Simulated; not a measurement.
# CaZn5: candidate structures

Aim: relax 2 candidate structures of CaZn5 by the same steps and rank them by energy.

Method: DFT PBE, scalar-relativistic, plane waves, PAW.

1 further run of the same task is left out (it didn't finish).

### 1 The system as given

The structure is hexagonal, space group P6/mmm (No. 191). Conventional cell: a = 5.307 Å, b = 5.307 Å, c = 4.194 Å, α = 90.00°, β = 90.00°, γ = 120.00°. Around Ca (site symmetry 6/mmm) lie 18 Zn at 3.06 to 3.38 Å. Zn (site symmetry mmm) has 8 Zn at 2.60 to 2.65 Å as nearest neighbours. Zn (site symmetry -6m2) has 6 Zn at 2.60 Å as nearest neighbours.

Structure file:

```
Ca Zn
1.0
     5.30702    0.00000    0.00000
    -2.65351    4.59601    0.00000
     0.00000    0.00000    4.19445
Ca Zn
1 5
Direct
  0.00000 0.00000 0.00000
  0.50000 0.00000 0.50000
  0.50000 0.50000 0.50000
  0.00000 0.50000 0.50000
  0.33333 0.66667 0.00000
  0.66667 0.33333 0.00000
```

This is candidate A: structure listed in a database for this formula (P6/mmm, No. 191).

### 2 A first look at the start (candidate A)

File input.yaml:

```yaml
crystal:
  lattice:
    - [5.3070165992, 0.0, 0.0]
    - [-2.6535082996, 4.5960111932, 0.0]
    - [0.0, 0.0, 4.19445313]
  atoms:
    - { symbol: Ca, position: [0.0, 0.0, 0.0] }
    - { symbol: Zn, position: [0.5, 0.0, 0.5] }
    - { symbol: Zn, position: [0.5, 0.5, 0.5] }
    - { symbol: Zn, position: [0.0, 0.5, 0.5] }
    - { symbol: Zn, position: [0.33333333, 0.66666667, 0.0] }
    - { symbol: Zn, position: [0.66666667, 0.33333333, 0.0] }
basis:
  ecutwfc: 420
kpoints:
  mp_grid: { grid: [6, 6, 4] }
hamiltonian:
  xc: pbe
scf:
  occupations: { method: gaussian, width: 0.1 }
  lower_state_search: "off"
output:
  forces: true
  stress: true
  eigenvalues: true
```

On the command line:

```
> dft run input.yaml --threads 1 --pin off --max-ram 2560MiB --backend cpu --events-out ev --progress --plain --runs-dir out
```

Log (excerpt; [...] marks lines left out):

```text
Warning: RAYON_NUM_THREADS=1 ignored (pool sized by the plan → 1); use --threads N
[...]
Pseudopotentials: kind: paw
Pseudopotential: Ca, paw, valence charge 10, recommended cutoff 420 eV (normal), Ca.paw
Pseudopotential: Zn, paw, valence charge 12, recommended cutoff 420 eV (normal), Zn.paw
Functional definition: PBE
[...]
Crystal: 6 atoms, lattice volume = 102.307 Å³
Basis set: ecut = 420 eV, 2001 PW (Γ), exchange–correlation on 72×72×60 points (8 copies of the dense FFT grid, shifted against one another)
Bands: 42, of which v1, the nominal top of the filled ones, is band 35 counted from 1 (34 counted from 0)
Symmetry: 24 space group operations
Space group: P6/mmm (ITA 191), of the structure as read, at distance tolerance 4.7e-5 Å
[...]
SCF converged after 8 iterations
Free energy (F): -18413.418345 eV
[...]
E sigma→0 (E₀):  -18413.416903 eV
Entropy (-TS):   -0.002884 eV (-0.481 meV/atom)
Fermi energy:    10.221571 eV
[...]
--- Forces (eV/Å), atoms counted from 1 ---
  atom   1  Ca     0.00000000     0.00000000     0.00000000
  atom   2  Zn     0.00000000     0.00000000     0.00000000
  atom   3  Zn    -0.00000000     0.00000000     0.00000000
  atom   4  Zn    -0.00000000    -0.00000000     0.00000000
  atom   5  Zn    -0.00000000    -0.00000000     0.00000000
  atom   6  Zn     0.00000000     0.00000000     0.00000000
[...]
--- Stress (GPa, compression-positive) ---
        2.878699       0.000000       0.000000
        0.000000       2.878699       0.000000
        0.000000       0.000000       2.090094
  P = ⅓ Tr σ = 2.6158 GPa (26.158 kbar)
--- Band table (eV; the first three rows and the last of 21) ---
[...]
```

It took 6.4 s on 1 thread of Arm Neoverse V1, shared host; peak memory 0.37 GiB.

From the probe: pressure 2.6 GPa, largest force 0.00 eV/Å, gap on this mesh none (metal). The gap decides the next run's mesh: 12×12×10 points.

### 3 The relaxation (candidate A)

Changes to input.yaml since step 2:

```diff
@@ -15,3 +15,3 @@
 kpoints:
-  mp_grid: { grid: [6, 6, 4] }
+  mp_grid: { grid: [12, 12, 10] }
 hamiltonian:
@@ -20,3 +20,2 @@
   occupations: { method: gaussian, width: 0.1 }
-  lower_state_search: "off"
 output:
@@ -25 +24,6 @@
   eigenvalues: true
+relax:
+  adjacent_minimum: "off"
+  f_tol: 0.01
+  max_steps: 80
+  cell: { stress_tol: 0.05 }
```

On the command line:

```
> dft run input.yaml --threads 1 --pin off --max-ram 2560MiB --backend cpu --events-out ev --progress --plain --runs-dir out
```

Log:

```text
Warning: RAYON_NUM_THREADS=1 ignored (pool sized by the plan → 1); use --threads N
Engine: dft, aarch64-unknown-linux-gnu
[... 4 set-up lines as earlier in the session ...]
  parameter kappa = 0.804
  parameter beta = 0.06672455060314922
  exchange = pbe_x(kappa = kappa, mu = beta*pi^2/3)
  correlation = pbe_c(beta = beta)
Crystal: 6 atoms, lattice volume = 102.307 Å³
Basis set: ecut = 420 eV, 2001 PW (Γ), exchange–correlation on 72×72×60 points (8 copies of the dense FFT grid, shifted against one another)
Bands: 42, of which v1, the nominal top of the filled ones, is band 35 counted from 1 (34 counted from 0)
[... 2 set-up lines as earlier in the session ...]
k-points: 114 of 1440
Non-local potential: Ca, projectors of the file, l = 0: 3, l = 1: 2, l = 2: 2
Non-local potential: Zn, projectors of the file, l = 0: 2, l = 1: 2, l = 2: 3, l = 3: 1
PAW form: soft (Blöchl's): semilocal exchange-correlation on the pseudo side does not see the compensation charge
PAW one-centre angular grid: Ca, 110 points (default); XC on 64 Gauss nodes
PAW one-centre angular grid: Zn, 590 points (default); XC on 64 Gauss nodes
Initial density: superposition of atomic densities (neutral atoms: chi_scale 0, normalization atom), corrected by the library's trained network
Initial wavefunctions: pseudopotential atomic-orbital guess
Functional: x = pbe(κ = 0.804, μ = 0.2195149727645171), c = pbe(β = 0.06672455060314922)
SCF iter   1: F=—  HF=-18413.386094 eV  |F-HF|=—  |Δ(HF+E_count)|=         —  Δρ=1.61e-3  dr2=4.67e-3  ethr=1.77e-3  ⟨swp⟩=8.5  Hψ=21176  notcnv=0  defer=6
preconditioner: auto → Kerker (q_TF=auto, 2.561 Å⁻¹)  [metal: Δε(μ)=0.097 eV  Ē_g=11.010 eV  σ=0.100 eV  W_gap=0.48  n_scr=26 (ndim 8)  ℏωp=30.3 eV  f_vac=0.000  D(μ)=0.92/eV (n_scr^D=0)]
SCF iter   2: F=—  HF=-18413.386656 eV  |F-HF|=—  |Δ(HF+E_count)|=   5.63e-4  Δρ=8.45e-4  dr2=1.62e-3  ethr=6.67e-6  ⟨swp⟩=2.1  Hψ=9066  notcnv=0  defer=8
SCF iter   3: F=—  HF=-18413.386402 eV  |F-HF|=—  |Δ(HF+E_count)|=   2.54e-4  Δρ=6.36e-4  dr2=8.91e-4  ethr=2.32e-6  ⟨swp⟩=2.0  Hψ=8024  notcnv=0  defer=8
SCF iter   4: F=—  HF=-18413.386162 eV  |F-HF|=—  |Δ(HF+E_count)|=   2.41e-4  Δρ=1.96e-4  dr2=5.57e-5  ethr=1.27e-6  ⟨swp⟩=2.0  Hψ=7701  notcnv=0  defer=8
SCF iter   5: F=—  HF=-18413.386150 eV  |F-HF|=—  |Δ(HF+E_count)|=   1.17e-5  Δρ=9.03e-5  dr2=7.38e-6  ethr=7.96e-8  ⟨swp⟩=2.0  Hψ=8468  notcnv=0  defer=8
SCF iter   6: F=—  HF=-18413.386149 eV  |F-HF|=—  |Δ(HF+E_count)|=   9.04e-7  Δρ=3.77e-5  dr2=9.73e-7  ethr=1.05e-8  ⟨swp⟩=2.0  Hψ=8136  notcnv=0  defer=8
SCF iter   7: F=—  HF=-18413.386149 eV  |F-HF|=—  |Δ(HF+E_count)|=   8.85e-9  Δρ=3.02e-5  dr2=5.25e-7  ethr=1.39e-9  ⟨swp⟩=2.0  Hψ=8124  notcnv=0  defer=8
SCF iter   8: F=—  HF=-18413.386149 eV  |F-HF|=—  |Δ(HF+E_count)|=   1.46e-7  Δρ=1.26e-5  dr2=1.45e-7  ethr=7.50e-10  ⟨swp⟩=2.0  Hψ=7595  notcnv=0  defer=8
SCF iter   9: F=-18413.386149 eV  HF=-18413.386149 eV  |F-HF|=1.66e-9  |Δ(HF+E_count)|=   3.52e-8  Δρ=2.05e-6  dr2=6.30e-9  ethr=1.43e-10  ⟨swp⟩=8.6  Hψ=20939  notcnv=0
SCF 1 converged in 9 iterations: F = -18413.386149 eV  dr2 = 6.30e-9
relax step   1: F+E_penalty+E_count = -18413.38614883 eV  Δ(F+E_penalty+E_count) = +0.000e0 eV  max|allowed force component| = 1.812e-17 eV/Å  Δτ_max = 0.0000 Å  P = +2.775 GPa  Ω = 102.307 Å³  (9 SCF iters, dr2 threshold 1.00e-7 eV, accepted)
Crystal: 6 atoms, lattice volume = 105.392 Å³
Basis set: ecut = 420 eV, 2049 PW (Γ), exchange–correlation on 72×72×60 points (8 copies of the dense FFT grid, shifted against one another)
Initial density: handed on by an earlier stage of this run
Initial wavefunctions: those handed on with the density
iter 1 solved again at ethr=2.76e-5 eV; its pass at ethr=3.10e-3 eV (dr2=1.93e-2 eV) is discarded
SCF iter   1: F=—  HF=-18413.424685 eV  |F-HF|=—  |Δ(HF+E_count)|=         —  Δρ=3.90e-3  dr2=1.93e-2  ethr=2.76e-5  ⟨swp⟩=1.1  Hψ=24360  notcnv=0
preconditioner: auto → Kerker (q_TF=auto, 2.548 Å⁻¹)  [metal: Δε(μ)=0.052 eV  Ē_g=10.937 eV  σ=0.100 eV  W_gap=0.28  n_scr=26 (ndim 8)  ℏωp=29.8 eV  f_vac=0.000  D(μ)=1.06/eV (n_scr^D=6)]
SCF iter   2: F=—  HF=-18413.420557 eV  |F-HF|=—  |Δ(HF+E_count)|=   4.13e-3  Δρ=1.07e-3  dr2=3.65e-3  ethr=2.76e-5  ⟨swp⟩=2.0  Hψ=7976  notcnv=0
SCF iter   3: F=—  HF=-18413.419280 eV  |F-HF|=—  |Δ(HF+E_count)|=   1.28e-3  Δρ=1.01e-3  dr2=2.72e-3  ethr=5.22e-6  ⟨swp⟩=2.0  Hψ=8006  notcnv=0
SCF iter   4: F=—  HF=-18413.418417 eV  |F-HF|=—  |Δ(HF+E_count)|=   8.63e-4  Δρ=4.07e-4  dr2=1.93e-4  ethr=3.88e-6  ⟨swp⟩=2.3  Hψ=7907  notcnv=0
SCF iter   5: F=—  HF=-18413.418399 eV  |F-HF|=—  |Δ(HF+E_count)|=   1.83e-5  Δρ=8.97e-5  dr2=1.39e-5  ethr=2.76e-7  ⟨swp⟩=2.4  Hψ=8312  notcnv=0
SCF iter   6: F=—  HF=-18413.418400 eV  |F-HF|=—  |Δ(HF+E_count)|=   1.48e-6  Δρ=1.07e-4  dr2=7.32e-6  ethr=1.99e-8  ⟨swp⟩=2.0  Hψ=8343  notcnv=0
SCF iter   7: F=—  HF=-18413.418397 eV  |F-HF|=—  |Δ(HF+E_count)|=   3.50e-6  Δρ=3.35e-5  dr2=7.08e-7  ethr=1.05e-8  ⟨swp⟩=2.0  Hψ=8320  notcnv=0
SCF iter   8: F=-18413.418397 eV  HF=-18413.418397 eV  |F-HF|=2.40e-9  |Δ(HF+E_count)|=   1.47e-7  Δρ=6.48e-6  dr2=6.16e-8  ethr=8.57e-10  ⟨swp⟩=6.0  Hψ=20491  notcnv=0
SCF 2 converged in 8 iterations: F = -18413.418397 eV  dr2 = 6.16e-8
relax step   2: F+E_penalty+E_count = -18413.41839698 eV  Δ(F+E_penalty+E_count) = -3.225e-2 eV  max|allowed force component| = 3.701e-17 eV/Å  Δτ_max = 0.0000 Å  P = +0.767 GPa  Ω = 105.392 Å³  energy of the carried Pulay correction = -1.386e-3 eV  (8 SCF iters, dr2 threshold 6.00e-7 eV, accepted)
Crystal: 6 atoms, lattice volume = 106.566 Å³
Basis set: ecut = 420 eV, 2061 PW (Γ), exchange–correlation on 72×72×60 points (8 copies of the dense FFT grid, shifted against one another)
iter 1 solved again at ethr=4.24e-6 eV; its pass at ethr=3.10e-3 eV (dr2=2.97e-3 eV) is discarded
SCF iter   1: F=—  HF=-18413.421688 eV  |F-HF|=—  |Δ(HF+E_count)|=         —  Δρ=1.43e-3  dr2=2.47e-3  ethr=4.24e-6  ⟨swp⟩=2.0  Hψ=20739  notcnv=0
preconditioner: auto → Kerker (q_TF=auto, 2.544 Å⁻¹)  [metal: Δε(μ)=0.046 eV  Ē_g=10.834 eV  σ=0.100 eV  W_gap=0.24  n_scr=26 (ndim 8)  ℏωp=29.7 eV  f_vac=0.000  D(μ)=1.08/eV (n_scr^D=6)]
SCF iter   2: F=—  HF=-18413.421159 eV  |F-HF|=—  |Δ(HF+E_count)|=   5.29e-4  Δρ=3.68e-4  dr2=4.26e-4  ethr=3.52e-6  ⟨swp⟩=2.0  Hψ=7955  notcnv=0
SCF iter   3: F=—  HF=-18413.420994 eV  |F-HF|=—  |Δ(HF+E_count)|=   1.65e-4  Δρ=3.58e-4  dr2=3.22e-4  ethr=6.08e-7  ⟨swp⟩=2.0  Hψ=8068  notcnv=0
SCF iter   4: F=—  HF=-18413.420892 eV  |F-HF|=—  |Δ(HF+E_count)|=   1.03e-4  Δρ=1.42e-4  dr2=2.38e-5  ethr=4.60e-7  ⟨swp⟩=2.4  Hψ=7986  notcnv=0
SCF iter   5: F=—  HF=-18413.420890 eV  |F-HF|=—  |Δ(HF+E_count)|=   1.14e-6  Δρ=3.38e-5  dr2=1.80e-6  ethr=3.40e-8  ⟨swp⟩=2.0  Hψ=8031  notcnv=0
SCF iter   6: F=—  HF=-18413.420890 eV  |F-HF|=—  |Δ(HF+E_count)|=   7.13e-8  Δρ=3.91e-5  dr2=1.01e-6  ethr=8.57e-10  ⟨swp⟩=7.5  Hψ=24971  notcnv=0
SCF iter   7: F=-18413.420890 eV  HF=-18413.420890 eV  |F-HF|=5.13e-10  |Δ(HF+E_count)|=   4.94e-7  Δρ=1.09e-5  dr2=7.47e-8  ethr=8.57e-10  ⟨swp⟩=6.0  Hψ=21914  notcnv=0
SCF 3 converged in 7 iterations: F = -18413.420890 eV  dr2 = 7.47e-8
relax step   3: F+E_penalty+E_count = -18413.42088997 eV  Δ(F+E_penalty+E_count) = -2.493e-3 eV  max|allowed force component| = 1.850e-17 eV/Å  Δτ_max = 0.0000 Å  P = +0.060 GPa  Ω = 106.566 Å³  energy of the carried Pulay correction = -1.913e-3 eV  (7 SCF iters, dr2 threshold 6.00e-7 eV, accepted)
Crystal: 6 atoms, lattice volume = 106.667 Å³
iter 1 solved again at ethr=3.01e-8 eV; its pass at ethr=3.10e-3 eV (dr2=2.11e-5 eV) is discarded
SCF iter   1: F=—  HF=-18413.420877 eV  |F-HF|=—  |Δ(HF+E_count)|=         —  Δρ=1.27e-4  dr2=1.87e-5  ethr=3.01e-8  ⟨swp⟩=2.0  Hψ=20190  notcnv=0
preconditioner: auto → Kerker (q_TF=auto, 2.543 Å⁻¹)  [metal: Δε(μ)=0.037 eV  Ē_g=10.800 eV  σ=0.100 eV  W_gap=0.20  n_scr=26 (ndim 8)  ℏωp=29.6 eV  f_vac=0.000  D(μ)=1.09/eV (n_scr^D=6)]
SCF iter   2: F=—  HF=-18413.420872 eV  |F-HF|=—  |Δ(HF+E_count)|=   5.40e-6  Δρ=3.01e-5  dr2=3.40e-6  ethr=2.68e-8  ⟨swp⟩=2.0  Hψ=7936  notcnv=0
SCF iter   3: F=—  HF=-18413.420865 eV  |F-HF|=—  |Δ(HF+E_count)|=   6.61e-6  Δρ=3.29e-5  dr2=2.62e-6  ethr=4.86e-9  ⟨swp⟩=2.0  Hψ=8026  notcnv=0
SCF iter   4: F=—  HF=-18413.420865 eV  |F-HF|=—  |Δ(HF+E_count)|=   8.51e-7  Δρ=1.22e-5  dr2=1.97e-7  ethr=3.74e-9  ⟨swp⟩=2.5  Hψ=7914  notcnv=0
SCF iter   5: F=—  HF=-18413.420865 eV  |F-HF|=—  |Δ(HF+E_count)|=   4.81e-9  Δρ=4.27e-6  dr2=2.04e-8  ethr=2.82e-10  ⟨swp⟩=2.0  Hψ=8118  notcnv=0
SCF iter   6: F=-18413.420865 eV  HF=-18413.420865 eV  |F-HF|=1.38e-8  |Δ(HF+E_count)|=   3.57e-9  Δρ=3.40e-6  dr2=8.71e-9  ethr=1.85e-11  ⟨swp⟩=5.0  Hψ=19661  notcnv=0
SCF 4 converged in 6 iterations: F = -18413.420865 eV  dr2 = 8.71e-9
relax step   4: F+E_penalty+E_count = -18413.42086455 eV  Δ(F+E_penalty+E_count) = +2.542e-5 eV  max|allowed force component| = 1.850e-17 eV/Å  Δτ_max = 0.0000 Å  P = +0.001 GPa  Ω = 106.667 Å³  energy of the carried Pulay correction = -1.958e-3 eV  (6 SCF iters, dr2 threshold 1.29e-8 eV, accepted)
Basis set: ecut = 420 eV, 2061 PW (Γ), exchange–correlation on 80×80×60 points (8 copies of the dense FFT grid, shifted against one another)
Initial wavefunctions: pseudopotential atomic-orbital guess (no wavefunctions were taken with the density)
iter 1 solved again at ethr=3.32e-8 eV; its pass at ethr=3.10e-3 eV (dr2=2.33e-5 eV) is discarded
SCF iter   1: F=—  HF=-18413.421521 eV  |F-HF|=—  |Δ(HF+E_count)|=         —  Δρ=4.65e-4  dr2=5.92e-6  ethr=3.32e-8  ⟨swp⟩=3.2  Hψ=34533  notcnv=0
preconditioner: auto → Kerker (q_TF=auto, 2.543 Å⁻¹)  [metal: Δε(μ)=0.037 eV  Ē_g=10.797 eV  σ=0.100 eV  W_gap=0.20  n_scr=26 (ndim 8)  ℏωp=29.6 eV  f_vac=0.000  D(μ)=1.09/eV (n_scr^D=6)]
SCF iter   2: F=—  HF=-18413.422504 eV  |F-HF|=—  |Δ(HF+E_count)|=   9.82e-4  Δρ=2.57e-4  dr2=7.42e-6  ethr=8.46e-9  ⟨swp⟩=2.0  Hψ=8312  notcnv=0
SCF iter   3: F=—  HF=-18413.422782 eV  |F-HF|=—  |Δ(HF+E_count)|=   2.79e-4  Δρ=9.62e-5  dr2=3.36e-7  ethr=8.46e-9  ⟨swp⟩=2.0  Hψ=7812  notcnv=0
SCF iter   4: F=—  HF=-18413.422836 eV  |F-HF|=—  |Δ(HF+E_count)|=   5.39e-5  Δρ=8.12e-6  dr2=1.72e-8  ethr=4.80e-10  ⟨swp⟩=2.0  Hψ=8512  notcnv=0
SCF iter   5: F=—  HF=-18413.422837 eV  |F-HF|=—  |Δ(HF+E_count)|=   3.07e-7  Δρ=2.62e-6  dr2=1.88e-9  ethr=2.46e-11  ⟨swp⟩=2.0  Hψ=8339  notcnv=0
SCF iter   6: F=—  HF=-18413.422837 eV  |F-HF|=—  |Δ(HF+E_count)|=   2.14e-8  Δρ=1.21e-6  dr2=9.73e-10  ethr=2.69e-12  ⟨swp⟩=2.0  Hψ=8335  notcnv=0
SCF iter   7: F=—  HF=-18413.422837 eV  |F-HF|=—  |Δ(HF+E_count)|=  4.22e-10  Δρ=2.41e-7  dr2=1.36e-10  ethr=1.39e-12  ⟨swp⟩=2.0  Hψ=8199  notcnv=0
SCF iter   8: F=-18413.422837 eV  HF=-18413.422837 eV  |F-HF|=4.00e-11  |Δ(HF+E_count)|=  8.73e-11  Δρ=1.68e-7  dr2=4.25e-11  ethr=1.00e-12  ⟨swp⟩=4.0  Hψ=17031  notcnv=0
SCF 5 converged in 8 iterations: F = -18413.422837 eV  dr2 = 4.25e-11
relax step   5: F+E_penalty+E_count = -18413.42283672 eV  Δ(F+E_penalty+E_count) = -1.972e-3 eV  max|allowed force component| = 9.252e-18 eV/Å  Δτ_max = 0.0000 Å  P = +0.002 GPa  Ω = 106.667 Å³  stress off target by 4.45e-3 GPa  SCF on the basis re-selected at this cell (its energy is not comparable with the rows above)  (8 SCF iters)
basis re-selected at this cell: Δ(F+E_penalty+E_count) = -1.972e-3 eV, ΔP = +0.001 GPa vs the last step (what re-selecting the basis moved, of the pressure what is left beyond the Pulay correction that the steps carried, after the strain that the cell walked since its last selection, with what the two solves' SCF thresholds leave and, on support functions, any second-order correction that the steps lacked; it is no measure of the basis error at this ecutwfc). The dense FFT grid was sized anew with the basis: this SCF ran on 40×40×30 points, the steps before it on 36×36×30, so part of this shift can come from that change (see relax.cell in the input reference). This SCF's stress stands 4.45e-3 GPa from its target on what of the cell is left free (relax.cell.stress_tol is 5.00e-2 GPa) and its largest allowed force component is 9.25e-18 eV/Å (relax.f_tol is 1.00e-2 eV/Å): within both
SCF converged after 8 iterations
Free energy (F): -18413.422837 eV
Harris-Foulkes:  -18413.422837 eV  (|F-HF|=4.00e-11)
Internal energy: -18413.417399 eV  (E = F + TS)
E sigma→0 (E₀):  -18413.420118 eV
Entropy (-TS):   -0.005437 eV (-0.906 meV/atom)
Fermi energy:    9.715094 eV
--- Per-component energies (eV) ---
  E_band       = 55.139770
  E_kinetic    = 933.839767
  E_local      = -9245.550550  (includes V_loc(G=0)·N_el)
  E_nonlocal   = 3111.132988
  E_hartree    = 3853.555210
  E_xc         = -827.255357
  E_vxc        = -436.137274  (∫ρ·V_xc dr)
  E_paw        = -9977.634048  (= ΣΔE_a)
  E_vpaw       = -2015.253451  (= ΣTr[D̂ρ^β])
  E_aug_tail   = -0.001802  (compensation charges beyond the density's cutoff)
  E_ewald      = -6261.503608
  E_smearing   = -0.005437  (= −TS)
  E_closure    = 0.000000  (closes the sum)
  Σ components = -18413.422837   (vs F -18413.422837, Δ=0.00e0)
--- Forces (eV/Å), atoms counted from 1 ---
  atom   1  Ca     0.00000000    -0.00000000     0.00000000
  atom   2  Zn     0.00000000     0.00000000     0.00000000
  atom   3  Zn     0.00000000     0.00000000     0.00000000
  atom   4  Zn     0.00000000     0.00000000     0.00000000
  atom   5  Zn    -0.00000000     0.00000000     0.00000000
  atom   6  Zn     0.00000000    -0.00000000     0.00000000
  max |Σ_I F_I| component: 2.31e-18 eV/Å
--- Stress (GPa, compression-positive) ---
        0.004446       0.000000       0.000000
        0.000000       0.004446       0.000000
        0.000000       0.000000      -0.002083
  P = ⅓ Tr σ = 0.0023 GPa (0.023 kbar)
--- Band table (eV; the first three rows and the last of 114) ---
  k-point 0: bands = ["-31.3373", "-12.3847", "-12.3847", "-12.3372", "0.1894", "1.6108", "1.8377", "1.8377", "1.9237", "1.9313", "1.9313", "2.0970", "2.0970", "2.1946", "2.2356", "2.2356", "2.2397", "2.3821", "2.3821", "2.5562", "2.5562", "2.5650", "2.6698", "2.7099", "2.7099", "2.7736", "2.7736", "3.0370", "3.0514", "3.0514", "6.2421", "7.4387", "7.4387", "8.5756", "9.2799", "9.2799", "9.8134", "12.6329", "13.2610", "13.2610", "14.2441", "14.2441"]
  k-point 1: bands = ["-31.3372", "-12.3843", "-12.3843", "-12.3407", "0.2707", "1.6393", "1.8089", "1.8590", "1.8590", "1.9409", "1.9409", "2.0160", "2.0160", "2.2434", "2.3002", "2.3002", "2.3229", "2.3474", "2.3474", "2.5459", "2.5921", "2.5921", "2.6690", "2.7142", "2.7142", "2.7901", "2.7901", "3.0177", "3.0177", "3.0370", "6.3104", "7.5007", "7.5007", "7.6050", "9.3120", "9.3120", "10.6435", "13.0066", "13.2289", "13.2289", "13.7278", "13.7278"]
  k-point 2: bands = ["-31.3368", "-12.3834", "-12.3834", "-12.3498", "0.5042", "1.6466", "1.7284", "1.8882", "1.8882", "1.9204", "1.9204", "1.9858", "1.9858", "2.2527", "2.2889", "2.2889", "2.3554", "2.3554", "2.4939", "2.5196", "2.6520", "2.6520", "2.6667", "2.7212", "2.7212", "2.8470", "2.8470", "2.9264", "2.9264", "3.0370", "6.2540", "6.5146", "7.6869", "7.6869", "9.3953", "9.3953", "11.5536", "12.3789", "12.6746", "12.6746", "13.1583", "13.1583"]
  k-point 113: bands = ["-31.3356", "-12.3846", "-12.3846", "-12.3722", "1.7500", "1.7500", "1.8335", "1.8947", "1.8947", "1.9907", "1.9985", "2.1212", "2.1212", "2.1974", "2.1974", "2.3989", "2.3989", "2.4608", "2.5027", "2.5764", "2.5782", "2.5782", "2.6651", "2.6800", "2.6800", "2.6961", "2.8168", "2.8375", "2.8375", "4.3263", "4.3263", "5.2341", "5.2341", "7.3536", "7.7792", "11.6130", "11.6130", "12.1124", "12.1124", "13.8449", "14.3065", "15.2418"]
--- Relaxed structure (4 steps of the walk, 4 accepted, 1 SCFs on fresh bases) ---
  F+E_penalty+E_count = -18413.42283672 eV   max|allowed force component| = 9.252e-18 eV/Å   (the final SCF, on the basis selected at the relaxed cell)
  cell:  # Å, volume = 106.6670 Å³
    - [5.394563218924905, 0.0, 0.0]
    - [-2.6972816094624523, 4.671828789910122, 0.0]
    - [0.0, 0.0, 4.232401664068793]
  atoms:
    - { symbol: Ca, position: [-8.19758164394337e-35, -9.403022520798947e-36, 0.0] }
    - { symbol: Zn, position: [0.5, -3.046433795423257e-35, 0.5] }
    - { symbol: Zn, position: [0.5, 0.5, 0.5] }
    - { symbol: Zn, position: [0.0, 0.5, 0.5] }
    - { symbol: Zn, position: [0.33333333333333326, 0.6666666666666665, 0.0] }
    - { symbol: Zn, position: [0.6666666666666665, 0.33333333333333326, 0.0] }
```

Wall time 3.1 min (1 thread of Arm Neoverse V1, shared host); peak memory 0.62 GiB.

Step by step:

| step | E - E(step 1) (eV/cell) | largest force component (eV/Å) | pressure (GPa) | volume (Å³) |
| --- | --- | --- | --- | --- |
| 1 | 0.0000 | 0.0000 | 2.78 | 102.31 |
| 2 | -0.0322 | 0.0000 | 0.77 | 105.39 |
| 3 | -0.0347 | 0.0000 | 0.06 | 106.57 |
| 4 | -0.0347 | 0.0000 | 0.00 | 106.67 |
| 5 | -0.0367 | 0.0000 | 0.00 | 106.67 |

Step 1 is the start. Step 5 repeats the geometry before it on a plane-wave basis chosen anew for that cell, so its energy need not be comparable with the rows above.

|  | before | after | change |
| --- | --- | --- | --- |
| a (Å) | 5.307 | 5.395 | +1.6 % |
| b (Å) | 5.307 | 5.395 | +1.6 % |
| c (Å) | 4.194 | 4.232 | +0.9 % |
| volume (Å³/atom) | 17.05 | 17.78 | +4.3 % |
| shortest distance (Å) | 2.597 | 2.627 | +1.2 % |
| space group (0.01 Å) | P6/mmm | P6/mmm | same |

Forces and stress were held to the start's 24 operations: a distortion of lower symmetry was not tested.

### 4 Candidate B: Be5Au type (F-43m, No. 216)

It takes space group F-43m (No. 216, cubic). The conventional cell has a = 7.384 Å, b = 7.384 Å, c = 7.384 Å, α = 90.00°, β = 90.00°, γ = 90.00°. Ca (site symmetry -43m) has 16 Zn at 3.06 to 3.20 Å as nearest neighbours. Zn (site symmetry 3m) has 6 Zn at 2.61 Å as nearest neighbours. Zn (site symmetry -43m) is surrounded by 12 Zn at 3.06 Å and 4 Ca at 3.20 Å.

```
CELL_PARAMETERS angstrom
0.00000 3.69223 3.69223
3.69223 0.00000 3.69223
3.69223 3.69223 0.00000
ATOMIC_POSITIONS crystal
Ca 0.00000 0.00000 0.00000
Zn 0.37500 0.87500 0.37500
Zn 0.37500 0.37500 0.87500
Zn 0.37500 0.37500 0.37500
Zn 0.87500 0.37500 0.37500
Zn 0.75000 0.75000 0.75000
```

(Continued in part 2 of 3.)
